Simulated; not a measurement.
# CH6AlClSi: single points with varied inputs, part 2 of 2

Gaussian basis; the settings change from run to run.

### Step 6. PBEsol/cc-pVTZ-DK

Options: charge +1, multiplicity 2, restricted open-shell orbitals, a point charge of 2.00 e beside it.

The input, in.yaml:

```yaml
crystal:
  periodic: [false, false, false]
  atoms:
    - {symbol: C, position_ang: [-1.596246, 0.512069, -0.875159]}
    - {symbol: Al, position_ang: [-0.597362, -0.666033, 0.310766]}
    - {symbol: Si, position_ang: [1.798050, -0.262177, 0.736661]}
    - {symbol: Cl, position_ang: [2.419720, 1.393870, -0.359811]}
    - {symbol: H, position_ang: [-0.972417, 1.290262, -1.319302]}
    - {symbol: H, position_ang: [-2.412629, 0.999637, -0.330912]}
    - {symbol: H, position_ang: [-2.063239, -0.058326, -1.685152]}
    - {symbol: H, position_ang: [-1.295190, -1.903441, 1.029296]}
    - {symbol: H, position_ang: [2.117336, 0.033307, 2.162346]}
    - {symbol: H, position_ang: [2.685078, -1.390368, 0.334266]}
basis:
  gaussian: {orbitals: cc-pVTZ-DK, point_charges: [{charge: 2.00, position_ang: [6.216, -0.405, -0.226]}]}
total_charge: 1
magnetization: {spin_polarized: false, initial_magnetization: 1}
hamiltonian: {xc: {name: PBEsol}}
output: {forces: true}
```

Started as:

```console
$ dft run in.yaml --threads 2 --pin off --events-out ev --progress --plain --max-ram 4352MiB
```

The log of the run:

```text
Functional definition: PBEsol
  name "PBEsol"
  cite "Perdew et al., Phys. Rev. Lett. 100, 136406 (2008) doi:10.1103/PhysRevLett.100.136406"
  cite "Perdew, Burke & Ernzerhof, Phys. Rev. Lett. 77, 3865 (1996) doi:10.1103/PhysRevLett.77.3865"
  parent pbesol
  exchange = pbesol_x
  correlation = pbesol_c
1342 factors; their error is unknown
mean field evaluation 1: about -28104.3558 eV, gradient 8.2e1 eV
mean field evaluation 2: about -27999.6818 eV, gradient 1.4e2 eV
mean field evaluation 4: about -28118.2279 eV, gradient 3.0e1 eV
mean field evaluation 8: about -28121.7719 eV, gradient 5.7e0 eV
mean field evaluation 16: about -28104.3536 eV, gradient 8.2e1 eV
mean field evaluation 32: about -27958.0551 eV, gradient 1.7e2 eV
mean field evaluation 64: about -28094.0165 eV, gradient 4.9e1 eV
mean field evaluation 96: about -28121.1534 eV, gradient 3.7e0 eV
mean field -28121.90371689 eV, -1033.4608998846 hartree, gradient 1.3e-5 eV, S^2 0.750000; 7 other end points of the search recorded, 0 dependent functions left out
the calculation of the forces begins
reference -28121.90376587 eV, -1033.4609016848 hartree; 28, 27 occupied and 188, 189 virtual orbitals, 1342 factors
Total energy: -28121.90376587 eV, -1033.4609016848 hartree
Relativity: scalar
Atom 0 at    -1.596246     0.512069    -0.875159 Å, force     0.414937     1.190930    -0.791234 eV/Å
Atom 1 at    -0.597362    -0.666033     0.310766 Å, force    -2.241768    -0.788028     0.028200 eV/Å
Atom 2 at     1.798050    -0.262177     0.736661 Å, force     1.232438     0.884337     0.052273 eV/Å
Atom 3 at     2.419720     1.393870    -0.359811 Å, force     0.010978    -0.316710     0.096696 eV/Å
Atom 4 at    -0.972417     1.290262    -1.319302 Å, force     0.140828     0.267132    -0.159319 eV/Å
Atom 5 at    -2.412629     0.999637    -0.330912 Å, force    -0.120593     0.015210     0.822002 eV/Å
Atom 6 at    -2.063239    -0.058326    -1.685152 Å, force     0.144525    -0.805873    -0.198313 eV/Å
Atom 7 at    -1.295190    -1.903441     1.029296 Å, force     0.475558    -0.197464     0.273026 eV/Å
Atom 8 at     2.117336     0.033307     2.162346 Å, force    -0.396752     0.071146     0.290757 eV/Å
Atom 9 at     2.685078    -1.390368     0.334266 Å, force    -0.062214    -0.363358    -0.320469 eV/Å
Dipole moment:    -1.644741    -0.385808     0.142317 e Å
```

It took 44 s on 2 threads of AMD EPYC, shared host; peak memory 0.64 GiB.

Largest force 2.376 eV/Å.

### Step 7. SVWN5/def2-TZVPP

Options: multiplicity 3.

in.yaml, as its differences from that of step 6:

```diff
@@ -14,6 +14,5 @@
 basis:
-  gaussian: {orbitals: cc-pVTZ-DK, point_charges: [{charge: 2.00, position_ang: [6.216, -0.405, -0.226]}]}
-total_charge: 1
-magnetization: {spin_polarized: false, initial_magnetization: 1}
-hamiltonian: {xc: {name: PBEsol}}
+  gaussian: {orbitals: def2-TZVPP}
+magnetization: {spin_polarized: true, initial_magnetization: 2}
+hamiltonian: {xc: {name: SVWN5}}
 output: {forces: true}
```

Launched as before.

The log of the run:

```text
Functional definition: SVWN5
  name "SVWN5"
  cite "Dirac, Proc. Camb. Phil. Soc. 26, 376 (1930) doi:10.1017/S0305004100016108"
  cite "Slater, Phys. Rev. 81, 385 (1951) doi:10.1103/PhysRev.81.385"
  cite "Vosko, Wilk & Nusair, Can. J. Phys. 58, 1200 (1980) doi:10.1139/p80-159"
  exchange = slater_x
  correlation = vwn5_c
1385 factors; their error is unknown
mean field evaluation 1: about -28007.0885 eV, gradient 5.0e1 eV
mean field evaluation 2: about -27961.3798 eV, gradient 8.1e1 eV
mean field evaluation 4: about -28017.4295 eV, gradient 1.6e1 eV
mean field evaluation 8: about -28019.6031 eV, gradient 5.5e-1 eV
mean field evaluation 16: about -28019.5698 eV, gradient 1.8e-3 eV
mean field evaluation 32: about -28018.5274 eV, gradient 7.7e0 eV
mean field -28019.56976726 eV, -1029.7001966002 hartree, gradient 1.9e-5 eV, S^2 2.002140; 4 other end points of the search recorded, 0 dependent functions left out
the calculation of the forces begins
reference -28019.56981563 eV, -1029.7001983780 hartree; 29, 27 occupied and 212, 214 virtual orbitals, 1385 factors
Total energy: -28019.56981563 eV, -1029.7001983780 hartree
Atom 0 at    -1.596246     0.512069    -0.875159 Å, force     0.100552     0.329660    -0.146608 eV/Å
Atom 1 at    -0.597362    -0.666033     0.310766 Å, force    -0.781534    -0.003340    -0.263815 eV/Å
Atom 2 at     1.798050    -0.262177     0.736661 Å, force     0.552965     0.603933    -0.308990 eV/Å
Atom 3 at     2.419720     1.393870    -0.359811 Å, force    -0.414193    -0.608030     0.354594 eV/Å
Atom 4 at    -0.972417     1.290262    -1.319302 Å, force     0.110731     0.209942    -0.143625 eV/Å
Atom 5 at    -2.412629     0.999637    -0.330912 Å, force    -0.020538     0.105892     0.309397 eV/Å
Atom 6 at    -2.063239    -0.058326    -1.685152 Å, force     0.118492    -0.292961    -0.168465 eV/Å
Atom 7 at    -1.295190    -1.903441     1.029296 Å, force     0.385973    -0.237086     0.293955 eV/Å
Atom 8 at     2.117336     0.033307     2.162346 Å, force    -0.089464     0.134342     0.262238 eV/Å
Atom 9 at     2.685078    -1.390368     0.334266 Å, force     0.037015    -0.242353    -0.188680 eV/Å
Dipole moment:     0.185320     0.066098     0.013808 e Å
```

It took 13 s on 2 threads of AMD EPYC, shared host; peak memory 0.46 GiB.

Largest force 0.875 eV/Å, dipole 0.95 D, ⟨S²⟩ 2.002.

### Step 8. B3LYP/def2-SVP

Options: density fitting with def2-universal-jkfit, D3(BJ) dispersion.

in.yaml, as its differences from that of step 7:

```diff
@@ -14,5 +14,4 @@
 basis:
-  gaussian: {orbitals: def2-TZVPP}
-magnetization: {spin_polarized: true, initial_magnetization: 2}
-hamiltonian: {xc: {name: SVWN5}}
+  gaussian: {orbitals: def2-SVP, fitting: {mean_field: def2-universal-jkfit}}
+hamiltonian: {xc: {name: B3LYP}, dispersion: d3bj}
 output: {forces: true}
```

Launched as before.

The log of the run:

```text
Functional definition: B3LYP
  name "B3LYP"
  cite "Stephens, Devlin, Chabalowski & Frisch, J. Phys. Chem. 98, 11623 (1994) doi:10.1021/j100096a001"
  cite "Becke, Phys. Rev. A 38, 3098 (1988) doi:10.1103/PhysRevA.38.3098"
  cite "Lee, Yang & Parr, Phys. Rev. B 37, 785 (1988) doi:10.1103/PhysRevB.37.785"
  cite "Vosko, Wilk & Nusair, Can. J. Phys. 58, 1200 (1980) doi:10.1139/p80-159"
  parameter a0 = 0.2
  parameter ax = 0.72
  parameter ac = 0.81
  exchange = (1 - a0 - ax)*slater_x + ax*b88_x + a0*exact_x
  correlation = (1 - ac)*vwn_rpa_c + ac*lyp_c
567 factors; integrals over basis functions are off by at most 3.9e-1 eV
mean field evaluation 1: about -28119.2262 eV, gradient 4.9e1 eV
mean field evaluation 2: about -28114.5240 eV, gradient 6.0e1 eV
mean field evaluation 4: about -28125.3622 eV, gradient 1.5e0 eV
mean field evaluation 8: about -28125.3701 eV, gradient 2.3e-2 eV
mean field -28125.37008636 eV, -1033.5882866132 hartree, gradient 1.6e-5 eV, S^2 0.000000; 0 other end points of the search recorded, 0 dependent functions left out
the calculation of the forces begins
reference -28125.37036771 eV, -1033.5882969525 hartree; 28, 28 occupied and 70, 70 virtual orbitals, 567 factors
Total energy: -28125.77001011 eV, -1033.6029835399 hartree
Atom 0 at    -1.596246     0.512069    -0.875159 Å, force     0.112644    -0.120067     0.120055 eV/Å
Atom 1 at    -0.597362    -0.666033     0.310766 Å, force     0.096768    -0.083526     0.088175 eV/Å
Atom 2 at     1.798050    -0.262177     0.736661 Å, force    -0.143816    -0.272987     0.169811 eV/Å
Atom 3 at     2.419720     1.393870    -0.359811 Å, force     0.076728     0.398185    -0.286427 eV/Å
Atom 4 at    -0.972417     1.290262    -1.319302 Å, force     0.196907     0.225302    -0.122170 eV/Å
Atom 5 at    -2.412629     0.999637    -0.330912 Å, force    -0.238132     0.141338     0.151929 eV/Å
Atom 6 at    -2.063239    -0.058326    -1.685152 Å, force    -0.139562    -0.159881    -0.235195 eV/Å
Atom 7 at    -1.295190    -1.903441     1.029296 Å, force    -0.004595     0.009067    -0.006341 eV/Å
Atom 8 at     2.117336     0.033307     2.162346 Å, force     0.003196    -0.021554     0.120958 eV/Å
Atom 9 at     2.685078    -1.390368     0.334266 Å, force     0.039861    -0.115877    -0.000795 eV/Å
Dipole moment:    -0.333855    -0.156955     0.022488 e Å
```

Run time: 2.8 s. Hardware: 2 threads of AMD EPYC, shared host.

Largest force 0.496 eV/Å, dipole 1.78 D.

### Step 9. BHLYP/def2-mTZVPP

Options: charge -1, multiplicity 2, D3(BJ) dispersion.

in.yaml, as its differences from that of step 8:

```diff
@@ -14,4 +14,6 @@
 basis:
-  gaussian: {orbitals: def2-SVP, fitting: {mean_field: def2-universal-jkfit}}
-hamiltonian: {xc: {name: B3LYP}, dispersion: d3bj}
+  gaussian: {orbitals: def2-mTZVPP}
+total_charge: -1
+magnetization: {spin_polarized: true, initial_magnetization: 1}
+hamiltonian: {xc: {name: BHLYP}, dispersion: d3bj}
 output: {forces: true}
```

Same command.

The log of the run:

```text
Functional definition: BHLYP
  name "BHLYP"
  cite "Becke, J. Chem. Phys. 98, 1372 (1993) doi:10.1063/1.464304"
  cite "Becke, Phys. Rev. A 38, 3098 (1988) doi:10.1103/PhysRevA.38.3098"
  cite "Lee, Yang & Parr, Phys. Rev. B 37, 785 (1988) doi:10.1103/PhysRevB.37.785"
  parameter a = 0.5
  exchange = (1 - a)*b88_x + a*exact_x
  correlation = lyp_c
1156 factors; integrals over basis functions are off by at most 8.7e-4 eV
mean field evaluation 1: about -28131.3788 eV, gradient 2.0e1 eV
mean field evaluation 2: about -28132.0035 eV, gradient 1.7e1 eV
mean field evaluation 4: about -28133.5129 eV, gradient 5.1e-1 eV
mean field evaluation 8: about -28133.5353 eV, gradient 1.7e-2 eV
mean field evaluation 16: about -28133.5353 eV, gradient 9.4e-5 eV
mean field -28133.53529790 eV, -1033.8883526027 hartree, gradient 2.4e-5 eV, S^2 0.754677; 2 other end points of the search recorded, 0 dependent functions left out
the calculation of the forces begins
reference -28133.53551857 eV, -1033.8883607122 hartree; 29, 28 occupied and 96, 97 virtual orbitals, 1156 factors
Total energy: -28133.87776111 eV, -1033.9009378936 hartree
Atom 0 at    -1.596246     0.512069    -0.875159 Å, force    -0.746517     0.400207    -0.460005 eV/Å
Atom 1 at    -0.597362    -0.666033     0.310766 Å, force     0.755131    -0.369141     0.472845 eV/Å
Atom 2 at     1.798050    -0.262177     0.736661 Å, force    -1.565042    -1.089236     0.368115 eV/Å
Atom 3 at     2.419720     1.393870    -0.359811 Å, force     0.532294     0.691388    -0.368504 eV/Å
Atom 4 at    -0.972417     1.290262    -1.319302 Å, force    -0.120468    -0.141023     0.068483 eV/Å
Atom 5 at    -2.412629     0.999637    -0.330912 Å, force     0.211436     0.002710    -0.188690 eV/Å
Atom 6 at    -2.063239    -0.058326    -1.685152 Å, force     0.147071     0.211490     0.092642 eV/Å
Atom 7 at    -1.295190    -1.903441     1.029296 Å, force    -0.044157    -0.041016     0.018873 eV/Å
Atom 8 at     2.117336     0.033307     2.162346 Å, force     0.474471     0.039459    -0.174609 eV/Å
Atom 9 at     2.685078    -1.390368     0.334266 Å, force     0.355780     0.295162     0.170850 eV/Å
Dipole moment:     0.602906     0.494591    -0.187292 e Å
```

Run time: 11 s. Hardware: 2 threads of AMD EPYC, shared host; peak memory 0.37 GiB.

Largest force 1.942 eV/Å, ⟨S²⟩ 0.755.

### Step 10. All runs side by side

```tsv
level	charge	multiplicity	geometry	functions	energy (eV)	time
B2GP-PLYP/def2-TZVP	0	1	scaled, point charge	178	-28117.631	10 s
revPBE0/def2-TZVPD	0	1	shaken	223	-28127.074	13 s
RPBE/def2-TZVPD	0	1	shaken	223	-28133.095	7.5 s
RPBE/aug-cc-pVDZ	0	1	scaled	158	-28131.650	13 s
PBEsol/cc-pVTZ-DK	1	2	relaxed, point charge	216	-28121.904	44 s
SVWN5/def2-TZVPP	0	3	relaxed	241	-28019.570	13 s
B3LYP/def2-SVP	0	1	relaxed	98	-28125.770	2.8 s
BHLYP/def2-mTZVPP	-1	2	relaxed	125	-28133.878	11 s
```

### Step 11. Outcome

The summary covers parts 1 to 2.

| quantity | value |
| --- | --- |
| runs | 8 |
| quickest | B3LYP/def2-SVP, 2.8 s |
| slowest | PBEsol/cc-pVTZ-DK, 44 s |

**Reading.** The runs differ in state or geometry as well as level, so their energies can't be set against each other. Run time spans a factor of 16, from B3LYP/def2-SVP to PBEsol/cc-pVTZ-DK. The jobs differ in tasks and options as well as level. At the PBE0-D4/def2-TZVP geometry and in the same state, runs without warnings or point charges leave forces up to 0.50 eV/Å (B3LYP/def2-SVP), against 18.2 eV/Å where the atoms were moved.
